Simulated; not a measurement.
# GaAg2: a trial structure relaxed, part 3 of 3

Where does GaAg2 go from the start given, structure listed in a database for this formula (P-62m, No. 189)?

DFT PBE, scalar-relativistic, plane waves, PAW.

**4. Changed: ecutwfc 14.7 Ry, mp_grid.grid [8, 8, 15], occupations.width 0.05**

Input file input.yaml:

```yaml
crystal:
  lattice:
    - [7.862837203, 0.0, 0.0]
    - [-3.9314186015, 6.8094167636, 0.0]
    - [0.0, 0.0, 2.9188325265]
  atoms:
    - { symbol: Ga, position: [0.6666666667, 0.3333333333, 0.0] }
    - { symbol: Ga, position: [0.3333333333, 0.6666666667, 0.0] }
    - { symbol: Ga, position: [0.0, 0.0, 0.5] }
    - { symbol: Ag, position: [0.3051355044, 0.0, 0.0] }
    - { symbol: Ag, position: [0.6948644956, 0.6948644956, 0.0] }
    - { symbol: Ag, position: [0.0, 0.3051355044, 0.0] }
    - { symbol: Ag, position: [0.0, 0.6385436629, 0.5] }
    - { symbol: Ag, position: [0.3614563371, 0.3614563371, 0.5] }
    - { symbol: Ag, position: [0.6385436629, 0.0, 0.5] }
basis:
  ecutwfc: "14.7 Ry"
kpoints:
  mp_grid: { grid: [8, 8, 15] }
hamiltonian:
  xc: pbe
scf:
  occupations: { method: gaussian, width: 0.05 }
output:
  forces: true
  eigenvalues: true
  stress: true
```

Started as:

```bash
$ dft run input.yaml --threads 1 --pin off --max-ram 2560MiB --backend cpu --events-out ev --progress --plain --runs-dir out
```

What it wrote, cut to the lines that bear on the results:

```text
Warning: basis.ecutwfc = 200.00368890801178 eV is below the records' recommended 420 eV, and the density's cutoff is lower with it unless basis.ecutrho_ratio is high enough to keep the records' density cutoff: compare with a run at a higher cutoff
Warning: RAYON_NUM_THREADS=1 ignored (pool sized by the plan → 1); use --threads N
[...]
Pseudopotentials: kind: paw
Pseudopotential: Ga, paw, valence charge 13, recommended cutoff 420 eV (normal), Ga.paw
Pseudopotential: Ag, paw, valence charge 19, recommended cutoff 420 eV (normal), Ag.paw
Functional definition: PBE
[...]
  atom   2  Ga    -0.00000000     0.00000000     0.00000000
  atom   3  Ga     0.00000000     0.00000000     0.00000000
  atom   4  Ag    -0.04296484     0.00000000     0.00000000
  atom   5  Ag     0.02148242     0.03720865     0.00000000
  atom   6  Ag     0.02148242    -0.03720865     0.00000000
  atom   7  Ag     0.05701684    -0.09875606     0.00000000
  atom   8  Ag     0.05701684     0.09875606     0.00000000
[...]
--- Stress (GPa, compression-positive) ---
        4.503842      -0.000000       0.000000
       -0.000000       4.503842       0.000000
        0.000000       0.000000       3.717633
  P = ⅓ Tr σ = 4.2418 GPa (42.418 kbar)
--- Band table (eV; the first three rows and the last of 80) ---
[...]
```

It took 58 s on 1 thread of Arm Neoverse V2, shared host; peak memory 0.54 GiB.

| run | ending | energy change | pressure (GPa) | gap (eV) | force (eV/Å) | cycles | time |
| --- | --- | --- | --- | --- | --- | --- | --- |
| step 3 | converged | 0 | 0.0 | 0.00 | 0.00 | - | 10 min |
| variant | converged | +9.72 eV/atom (σ→0) | 4.2 | 0.00 | 0.11 | 9 | 58 s |

Changing the cutoff, k-point mesh and smearing moves the energy by +9.72 eV/atom (σ→0 values), and the pressure goes from 0.0 to 4.2 GPa and the largest force goes from 0.00 to 0.11 eV/Å. More than one kind of setting changed, and this run alone doesn't tell their shares apart. The log warns that the cutoff is under what these potentials recommend, so the shift holds truncation error. These settings are too coarse to quote as the system's properties.

**5. Results**

This closing draws on all 3 parts. Changes of volume or cell count from the first structure of part 1.

Formation energies count from the elements, computed with the same settings in runs not shown here.

```
                          quantity                                                                       value
                              cell  a = 7.863 Å, b = 7.863 Å, c = 2.919 Å, α = 90.00°, β = 90.00°, γ = 120.00°
                       space group                                                             P-62m (No. 189)
                            volume                                                               17.36 Å³/atom
                   gap on the mesh                                                                none (metal)
formation energy from the elements                                                              -0.046 eV/atom
```

**Reading.** The space group stayed P-62m, and from the first guess the volume went from 16.76 to 17.36 Å³/atom. With -0.05 eV/atom it lies under the elements, which doesn't yet make it stable against other compounds of them.
